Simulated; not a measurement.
**CHI3: a spread of methods and bases**

Aim: run CHI3 under a spread of inputs, and see what each costs and gives.

Computed with an electronic-structure code, Gaussian basis. Level: the settings change from run to run.

## (1) The geometry

The structure was relaxed beforehand with PBE0-D4 in a triple-zeta def2 set. I takes a core potential in def2 sets; no spin-orbit term is included.

SMILES `IC(I)I`, 5 atoms, charge 0, spin multiplicity 1.

Atoms are counted from 1 here; the program's logs count them from 0.

Bond lengths: I1–C2 2.129 Å, C2–I3 2.129 Å, C2–I4 2.129 Å, C2–H5 1.083 Å. Angles: I1–C2–I3 112.7°, I1–C2–I4 112.7°, I1–C2–H5 106.0°, I3–C2–I4 112.7°, I3–C2–H5 106.0°, I4–C2–H5 106.0°.

As a file:

```xyz
5

I    -0.69020    1.37779    1.41999
C     0.06229    0.08012   -0.09084
I     1.55431   -1.25155    0.63941
I    -1.48415   -0.92394   -1.15533
H     0.55775    0.71758   -0.81323
```

## (2) CAM-B3LYP/STO-3G

Options: atoms shaken by 0.03 Å, finite nuclei.

File in.yaml:

```yaml
crystal:
  periodic: [false, false, false]
  atoms:
    - {symbol: I, position_ang: [-0.657195, 1.399064, 1.429912]}
    - {symbol: C, position_ang: [0.049145, 0.089274, -0.093016]}
    - {symbol: I, position_ang: [1.545758, -1.219091, 0.651639]}
    - {symbol: I, position_ang: [-1.482872, -0.890938, -1.157167]}
    - {symbol: H, position_ang: [0.529875, 0.711809, -0.817676]}
basis:
  gaussian: {orbitals: STO-3G, nuclear_model: gaussian}
hamiltonian: {xc: {name: CAM-B3LYP}}
```

On the command line:

```bash
$ dft run in.yaml --threads 4 --pin off --events-out ev --progress --plain --max-ram 10444MiB
```

Output:

```text
Functional definition: CAM-B3LYP
  name "CAM-B3LYP"
  cite "Yanai, Tew & Handy, Chem. Phys. Lett. 393, 51 (2004) doi:10.1016/j.cplett.2004.06.011"
  cite "Iikura, Tsuneda, Yanai & Hirao, J. Chem. Phys. 115, 3540 (2001) doi:10.1063/1.1383587"
  cite "Becke, Phys. Rev. A 38, 3098 (1988) doi:10.1103/PhysRevA.38.3098"
  cite "Lee, Yang & Parr, Phys. Rev. B 37, 785 (1988) doi:10.1103/PhysRevB.37.785"
  cite "Vosko, Wilk & Nusair, Can. J. Phys. 58, 1200 (1980) doi:10.1139/p80-159"
  parameter alpha = 0.19
  parameter beta = 0.46
  parameter omega = 0.33/bohr
  parameter ac = 0.81
  # Exact exchange under (alpha + beta erf(omega r))/r, Becke's under what is left of 1/r.
  exchange = (1 - alpha - beta)*b88_x + beta*b88_x_sr(omega) + alpha*exact_x + beta*exact_x_lr(omega)
  correlation = (1 - ac)*vwn5_c + ac*lyp_c
953 factors; integrals over basis functions are off by at most 2.3e-5 eV
196 factors; integrals over basis functions are off by at most 4.3e-7 eV
mean field evaluation 1: about -560474.0894 eV, gradient 3.4e1 eV
mean field evaluation 2: about -560471.2651 eV, gradient 4.7e1 eV
mean field evaluation 4: about -560478.3090 eV, gradient 5.4e-1 eV
mean field evaluation 8: about -560478.3003 eV, gradient 1.7e-3 eV
mean field -560478.30032940 eV, -20597.1976312686 hartree, gradient 1.1e-5 eV, S^2 0.000000; 0 other end points of the search recorded, 0 dependent functions left out
reference -560478.30041662 eV, -20597.1976344738 hartree; 83, 83 occupied and 4, 4 virtual orbitals, 953 factors
Total energy: -560478.30041662 eV, -20597.1976344738 hartree
```

Run time: 1.6 s. Hardware: 4 threads of Arm Neoverse V1, shared host; peak memory 0.39 GiB.

## (3) LC-wPBE/def2-TZVPP

Options: atoms shaken by 0.15 Å.

File in.yaml:

```yaml
crystal:
  periodic: [false, false, false]
  atoms:
    - {symbol: I, position_ang: [-0.752397, 1.318596, 1.650202]}
    - {symbol: C, position_ang: [-0.014144, 0.017797, -0.207430]}
    - {symbol: I, position_ang: [1.659513, -1.378094, 0.505972]}
    - {symbol: I, position_ang: [-1.439460, -0.991653, -1.313975]}
    - {symbol: H, position_ang: [0.524449, 0.808942, -1.022426]}
basis:
  gaussian: {orbitals: def2-TZVPP}
hamiltonian: {xc: {name: LC-wPBE}}
output: {forces: true}
```

Launched as before.

Output, shortened:

```text
Functional definition: LC-wPBE
  name "LC-wPBE"
  cite "Vydrov & Scuseria, J. Chem. Phys. 125, 234109 (2006) doi:10.1063/1.2409292"
  cite "Heyd & Scuseria, J. Chem. Phys. 120, 7274 (2004) doi:10.1063/1.1668634"
  cite "Ernzerhof & Perdew, J. Chem. Phys. 109, 3313 (1998) doi:10.1063/1.476928"
  cite "Perdew, Burke & Ernzerhof, Phys. Rev. Lett. 77, 3865 (1996) doi:10.1103/PhysRevLett.77.3865"
  parent pbe
[...]
1340 factors; their error is unknown
372 factors; integrals over basis functions are off by at most 8.6e-5 eV
[...]
mean field -25357.30772887 eV, -931.8638712354 hartree, gradient 6.4e-6 eV, S^2 0.000000; 0 other end points of the search recorded, 0 dependent functions left out
[...]
reference -25357.30772887 eV, -931.8638712356 hartree; 41, 41 occupied and 154, 154 virtual orbitals, 1340 factors
Total energy: -25357.30772887 eV, -931.8638712356 hartree
Atom 0 at    -0.752397     1.318596     1.650202 Å, force     0.737626    -1.501438    -2.188178 eV/Å
Atom 1 at    -0.014144     0.017797    -0.207430 Å, force     2.632992     2.374034    -0.316724 eV/Å
Atom 2 at     1.659513    -1.378094     0.505972 Å, force    -1.582364     1.382654    -0.617458 eV/Å
Atom 3 at    -1.439460    -0.991653    -1.313975 Å, force    -0.259936    -0.006983     0.249052 eV/Å
Atom 4 at     0.524449     0.808942    -1.022426 Å, force    -1.528318    -2.248267     2.873308 eV/Å
Dipole moment:     0.008044     0.041059    -0.172087 e Å
```

Run time: 3.5 s. Hardware: 4 threads of Arm Neoverse V1, shared host; peak memory 0.39 GiB.

Largest force 3.956 eV/Å, dipole 0.85 D.

## (4) PBE0/def2-TZVPD

Options: atoms shaken by 0.03 Å, high accuracy.

File in.yaml:

```yaml
crystal:
  periodic: [false, false, false]
  atoms:
    - {symbol: I, position_ang: [-0.744940, 1.372533, 1.428343]}
    - {symbol: C, position_ang: [0.061952, 0.028268, -0.138415]}
    - {symbol: I, position_ang: [1.582497, -1.237632, 0.644793]}
    - {symbol: I, position_ang: [-1.488812, -0.931760, -1.120527]}
    - {symbol: H, position_ang: [0.544838, 0.734909, -0.806097]}
basis:
  gaussian: {orbitals: def2-TZVPD}
hamiltonian: {xc: {name: PBE0}}
accuracy: high
```

Launched as before.

Output:

```text
Functional definition: PBE0
  name "PBE0"
  cite "Adamo & Barone, J. Chem. Phys. 110, 6158 (1999) doi:10.1063/1.478522"
  cite "Perdew, Burke & Ernzerhof, Phys. Rev. Lett. 77, 3865 (1996) doi:10.1103/PhysRevLett.77.3865"
  parent pbe
  parameter a = 0.25
  parameter kappa = 0.804
  parameter beta = 0.06672455060314922
  exchange = (1 - a)*pbe_x(kappa = kappa, mu = beta*pi^2/3) + a*exact_x
  correlation = pbe_c(beta = beta)
3879 factors; integrals over basis functions are off by at most 2.8e-9 eV
mean field evaluation 1: about -25354.2529 eV, gradient 2.8e1 eV
mean field evaluation 2: about -25348.4647 eV, gradient 5.6e1 eV
mean field evaluation 4: about -25355.9967 eV, gradient 2.1e0 eV
mean field evaluation 8: about -25356.1178 eV, gradient 1.8e-1 eV
mean field evaluation 16: about -25356.1179 eV, gradient 6.7e-5 eV
mean field -25356.11786997 eV, -931.8201447274 hartree, gradient 6.4e-8 eV, S^2 0.000000; 0 other end points of the search recorded, 0 dependent functions left out
reference -25356.11787422 eV, -931.8201448837 hartree; 41, 41 occupied and 182, 182 virtual orbitals, 3879 factors
Total energy: -25356.11787422 eV, -931.8201448837 hartree
```

Wall time 17 s (4 threads of Arm Neoverse V1, shared host); peak memory 1.6 GiB.

## (5) rPW86-PBE/def2-TZVPD

Options: D3(BJ) dispersion, relativity set to none.

File in.yaml:

```yaml
crystal:
  periodic: [false, false, false]
  atoms:
    - {symbol: I, position_ang: [-0.690204, 1.377791, 1.419992]}
    - {symbol: C, position_ang: [0.062287, 0.080123, -0.090838]}
    - {symbol: I, position_ang: [1.554310, -1.251553, 0.639411]}
    - {symbol: I, position_ang: [-1.484149, -0.923943, -1.155334]}
    - {symbol: H, position_ang: [0.557745, 0.717583, -0.813232]}
basis:
  gaussian: {orbitals: def2-TZVPD}
hamiltonian: {xc: {name: rPW86-PBE}, dispersion: d3bj, pseudopotentials: {relativity: none}}
output: {forces: true}
```

The command is unchanged.

Output, shortened:

```text
Functional definition: rPW86-PBE
  name "rPW86-PBE"
  cite "Murray, Lee & Langreth, J. Chem. Theory Comput. 5, 2754 (2009) doi:10.1021/ct900365q"
  cite "Perdew, Burke & Ernzerhof, Phys. Rev. Lett. 77, 3865 (1996) doi:10.1103/PhysRevLett.77.3865"
  parent pbe
[...]
1467 factors; their error is unknown
[...]
mean field -25378.97502888 eV, -932.6601298241 hartree, gradient 8.6e-5 eV, S^2 0.000000; 0 other end points of the search recorded, 0 dependent functions left out
[...]
reference -25378.97515313 eV, -932.6601343902 hartree; 41, 41 occupied and 182, 182 virtual orbitals, 1467 factors
Total energy: -25379.20809660 eV, -932.6686949049 hartree
Atom 0 at    -0.690204     1.377791     1.419992 Å, force    -0.244429     0.497241     0.504559 eV/Å
Atom 1 at     0.062287     0.080123    -0.090838 Å, force     0.172199     0.221744    -0.250973 eV/Å
Atom 2 at     1.554310    -1.251553     0.639411 Å, force     0.559680    -0.444660     0.224835 eV/Å
Atom 3 at    -1.484149    -0.923943    -1.155334 Å, force    -0.528691    -0.327225    -0.418075 eV/Å
Atom 4 at     0.557745     0.717583    -0.813232 Å, force     0.041242     0.052900    -0.060346 eV/Å
Dipole moment:     0.049657     0.063874    -0.072414 e Å
```

It took 8.5 s on 4 threads of Arm Neoverse V1, shared host; peak memory 0.41 GiB.

Largest force 0.749 eV/Å, dipole 0.52 D.

## (6) B2PLYP/ANO-RCC-VTZP

Options: charge +1, multiplicity 2.

in.yaml, as its differences from that of step 5:

```diff
@@ -9,4 +9,5 @@
 basis:
-  gaussian: {orbitals: def2-TZVPD}
-hamiltonian: {xc: {name: rPW86-PBE}, dispersion: d3bj, pseudopotentials: {relativity: none}}
-output: {forces: true}
+  gaussian: {orbitals: ANO-RCC-VTZP}
+total_charge: 1
+magnetization: {spin_polarized: true, initial_magnetization: 1}
+hamiltonian: {xc: {name: B2PLYP}}
```

The command is unchanged.

Output, shortened:

```text
Functional definition: B2PLYP
  name "B2PLYP"
  cite "Grimme, J. Chem. Phys. 124, 034108 (2006) doi:10.1063/1.2148954"
  cite "Becke, Phys. Rev. A 38, 3098 (1988) doi:10.1103/PhysRevA.38.3098"
  cite "Lee, Yang & Parr, Phys. Rev. B 37, 785 (1988) doi:10.1103/PhysRevB.37.785"
[...]
1985 factors; integrals over basis functions are off by at most 8.1e-4 eV
[...]
mean field -581858.72739507 eV, -21382.9138337582 hartree, gradient 6.6e-6 eV, S^2 0.758284; 6 other end points of the search recorded, 0 dependent functions left out
55 core orbitals not correlated: weight in the atoms' cores, before any rotation towards them, 1.000 or more for the frozen orbitals, at most 0.000 for the correlated occupied ones
reference -581858.72755737 eV, -21382.9138397225 hartree; 28, 27 occupied and 165, 166 virtual orbitals, 1985 factors
second order -63.49946578 eV of doubles, -0.00000000 eV of singles
Total energy: -581875.87241313 eV, -21383.5439015505 hartree
Relativity: scalar
```

It took 2.2 min on 4 threads of Arm Neoverse V1, shared host; peak memory 1.9 GiB.

⟨S²⟩ 0.758.

## (7) B97/def2-TZVPP

Options: atoms shaken by 0.08 Å, the search for lower states set to light.

File in.yaml:

```yaml
crystal:
  periodic: [false, false, false]
  atoms:
    - {symbol: I, position_ang: [-0.801883, 1.398595, 1.424913]}
    - {symbol: C, position_ang: [0.082173, 0.010835, -0.120476]}
    - {symbol: I, position_ang: [1.646991, -1.416314, 0.726893]}
    - {symbol: I, position_ang: [-1.469451, -0.911996, -1.246996]}
    - {symbol: H, position_ang: [0.475657, 0.674685, -0.880504]}
basis:
  gaussian: {orbitals: def2-TZVPP}
hamiltonian: {xc: {name: B97}}
scf: {lower_state_search: light}
output: {forces: true}
```

The command is unchanged.

Output, shortened:

```text
Functional definition: B97
  name "B97"
  cite "Becke, J. Chem. Phys. 107, 8554 (1997) doi:10.1063/1.475007"
[...]
      + integral(e_c_pw_opposite_spin*poly(b97_u_opposite, cos0, cos1, cos2))
1472 factors; their error is unknown
[...]
mean field -25358.73570812 eV, -931.9163485050 hartree, gradient 2.2e-5 eV, S^2 0.000000; 0 other end points of the search recorded, 0 dependent functions left out
[...]
reference -25358.73573002 eV, -931.9163493096 hartree; 41, 41 occupied and 154, 154 virtual orbitals, 1472 factors
Total energy: -25358.73573002 eV, -931.9163493096 hartree
Atom 0 at    -0.801883     1.398595     1.424913 Å, force     0.604698    -0.711047    -0.634138 eV/Å
Atom 1 at     0.082173     0.010835    -0.120476 Å, force    -0.215599     0.031799     0.836416 eV/Å
Atom 2 at     1.646991    -1.416314     0.726893 Å, force    -1.018769     1.060969    -0.635864 eV/Å
Atom 3 at    -1.469451    -0.911996    -1.246996 Å, force    -0.112777    -0.386319     0.052554 eV/Å
Atom 4 at     0.475657     0.674685    -0.880504 Å, force     0.742447     0.004598     0.381031 eV/Å
Dipole moment:     0.037359     0.042997    -0.118295 e Å
```

Run time: 7.5 s. Hardware: 4 threads of Arm Neoverse V1, shared host; peak memory 0.67 GiB.

Largest force 1.602 eV/Å, dipole 0.63 D.

## (8) PBEsol/def2-mTZVP

This run has charge +1, multiplicity 2, atoms shaken by 0.15 Å, finite nuclei, D3(BJ) with three-body dispersion, relativity set to scalar.

File in.yaml:

```yaml
crystal:
  periodic: [false, false, false]
  atoms:
    - {symbol: I, position_ang: [-0.822173, 1.345045, 1.484631]}
    - {symbol: C, position_ang: [0.059877, 0.051675, -0.195946]}
    - {symbol: I, position_ang: [1.438554, -1.102741, 0.668822]}
    - {symbol: I, position_ang: [-1.339129, -0.990204, -1.179376]}
    - {symbol: H, position_ang: [0.765494, 0.571190, -0.990335]}
basis:
  gaussian: {orbitals: def2-mTZVP, nuclear_model: gaussian}
total_charge: 1
magnetization: {spin_polarized: true, initial_magnetization: 1}
hamiltonian: {xc: {name: PBEsol}, dispersion: d3bjatm, pseudopotentials: {relativity: scalar}}
output: {forces: true}
```

Launched as before.

Output, shortened:

```text
Functional definition: PBEsol
  name "PBEsol"
  cite "Perdew et al., Phys. Rev. Lett. 100, 136406 (2008) doi:10.1103/PhysRevLett.100.136406"
  cite "Perdew, Burke & Ernzerhof, Phys. Rev. Lett. 77, 3865 (1996) doi:10.1103/PhysRevLett.77.3865"
  parent pbesol
[...]
1167 factors; their error is unknown
[...]
mean field -25309.89726079 eV, -930.1215686695 hartree, gradient 2.0e-5 eV, S^2 0.751002; 8 other end points of the search recorded, 0 dependent functions left out
[...]
reference -25309.89729693 eV, -930.1215699977 hartree; 41, 40 occupied and 89, 90 virtual orbitals, 1167 factors
Total energy: -25310.01333907 eV, -930.1258344677 hartree
Relativity: scalar
Atom 0 at    -0.822173     1.345045     1.484631 Å, force     0.581471    -0.429009    -1.089587 eV/Å
Atom 1 at     0.059877     0.051675    -0.195946 Å, force     1.296694     3.103542    -1.069426 eV/Å
Atom 2 at     1.438554    -1.102741     0.668822 Å, force     1.688101    -1.820800     1.575787 eV/Å
Atom 3 at    -1.339129    -0.990204    -1.179376 Å, force    -1.578906    -1.021632    -0.961405 eV/Å
Atom 4 at     0.765494     0.571190    -0.990335 Å, force    -1.987359     0.167898     1.544632 eV/Å
Dipole moment:     0.104232     0.025658    -0.097043 e Å
```

Run time: 5.5 s. Hardware: 4 threads of Arm Neoverse V1, shared host; peak memory 0.39 GiB.

Largest force 3.529 eV/Å, ⟨S²⟩ 0.751.

## (9) CCSD(T)/def2-SVPD

Options: 1 DIIS vectors, the search for lower states set to full.

File in.yaml:

```yaml
crystal:
  periodic: [false, false, false]
  atoms:
    - {symbol: I, position_ang: [-0.690204, 1.377791, 1.419992]}
    - {symbol: C, position_ang: [0.062287, 0.080123, -0.090838]}
    - {symbol: I, position_ang: [1.554310, -1.251553, 0.639411]}
    - {symbol: I, position_ang: [-1.484149, -0.923943, -1.155334]}
    - {symbol: H, position_ang: [0.557745, 0.717583, -0.813232]}
basis:
  gaussian: {orbitals: def2-SVPD}
hamiltonian: {xc: {name: HF}}
correlation: {method: ccsd_t, diis_vectors: 1}
scf: {lower_state_search: full}
```

Same command.

Output, shortened:

```text
Functional definition: HF
  name "HF"
  cite "Fock, Z. Phys. 61, 126 (1930) doi:10.1007/BF01340294"
  parent pbe
[...]
1608 factors; integrals over basis functions are off by at most 1.0e-3 eV
[...]
mean field -25261.50087611 eV, -928.3430343369 hartree, gradient 2.2e-6 eV, S^2 0.000000; 0 other end points of the search recorded, 0 dependent functions left out
13 core orbitals not correlated: weight in the atoms' cores, before any rotation towards them, 1.000 or more for the frozen orbitals, at most 0.000 for the correlated occupied ones
reference -25261.50087611 eV, -928.3430343369 hartree; 28, 28 occupied and 92, 92 virtual orbitals, 1608 factors
second order -14.74393877 eV of doubles, -0.00000000 eV of singles
cycle   1  -14.81824956 eV  change   -7.4e-2 eV  update   1.1e-1
[...]
cycle  13  -15.33202834 eV  change    3.0e-5 eV  update   2.9e-5
perturbative correction -0.59468504 eV, -0.0218542721 hartree
Total energy: -25277.42758949 eV, -928.9283302579 hartree
```

It took 43 s on 4 threads of Arm Neoverse V1, shared host; peak memory 1 GiB.

T1 0.009.

## (10) All runs side by side

```tsv
level	charge	multiplicity	geometry	functions	energy (eV)	time
CAM-B3LYP/STO-3G	0	1	shaken	87	-560478.300	1.6 s
LC-wPBE/def2-TZVPP	0	1	shaken	195	-25357.308	3.5 s
PBE0/def2-TZVPD	0	1	shaken	223	-25356.118	17 s
rPW86-PBE/def2-TZVPD	0	1	relaxed	223	-25379.208	8.5 s
B2PLYP/ANO-RCC-VTZP	1	2	relaxed	248	-581875.872	2.2 min
B97/def2-TZVPP	0	1	shaken	195	-25358.736	7.5 s
PBEsol/def2-mTZVP	1	2	shaken	130	-25310.013	5.5 s
CCSD(T)/def2-SVPD	0	1	relaxed	133	-25277.428	43 s
```

## (11) Summary of results

| quantity | value |
| --- | --- |
| runs | 8 |
| quickest | CAM-B3LYP/STO-3G, 1.6 s |
| slowest | B2PLYP/ANO-RCC-VTZP, 2.2 min |
| spread of total energies, same state and geometry | 101.8 eV |

In words: B2PLYP/ANO-RCC-VTZP took 83 times as long as CAM-B3LYP/STO-3G. The jobs differ in tasks and options as well as level. The totals spread over 102 eV; they can't be compared across methods or bases. At the PBE0-D4/def2-TZVP geometry and in the same state, runs without warnings or point charges leave forces up to 0.75 eV/Å (rPW86-PBE/def2-TZVPD), against 4.0 eV/Å where the atoms were moved.
